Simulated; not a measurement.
# Sc³⁺ in [Ar]: an all-electron calculation

What are the levels of the scandium ion Sc3+, how large are its shells, and how does its energy divide?

Method: Dirac Kohn-Sham, SOGGA, spin-unpolarised, spherical densities, finite nucleus. Code: a radial shooting solver on a logarithmic mesh, Libxc functionals.

### Step 1. Starting point

* element: scandium (Z = 21)
* charge: +3
* electrons: 18
* configuration: [Ar]
* nuclear rms radius: 3.5459 fm

Outer shells as boxes (Hund's rule):

Sc³⁺
```
[Ne] core
3s [↑↓]
3p [↑↓][↑↓][↑↓]
```

### Step 2. Self-consistent calculation

The run's settings:

```text
Z 21
configuration [Ar] 4s0 3d0
relativity Dirac
functional sogga,pbe
spin unpolarised
j_filling energy
nucleus finite rms 3.5459 fm
c 137.035999084
```

Run with:

```
> python run_ks.py task.json out
```

All runs below come from this command, one after another.

Q: Predict the outcome of this run.

As calculated:

```
                        quantity                   value
                    total energy      -761.38533 hartree
exchange-correlation share of it                  4.86 %
                            −T/E                  1.0089
          highest occupied level       3p3/2, -64.224 eV
    most extended occupied level  3p3/2, <r> = 1.13 bohr
 radius at density 0.001 e/bohr³               2.73 bohr
    maxima of the radial density                       3
         ionisation energy, NIST        73.489 (exp.) eV
```

The radial density shows 3 maxima for 3 occupied principal shells. Relativity lifts −T/E to 1.009. The top level binds by 64.224 eV, 87 % of the NIST ionisation energy of 73.489 eV; the potential of a semilocal functional falls off too fast, so its top eigenvalue is too shallow. 

**Sources of the measured values.**

From NIST: ionisation energy of Sc³⁺ 73.4894 eV.

The run behind this took 0.1 s on one thread (processor not recorded).
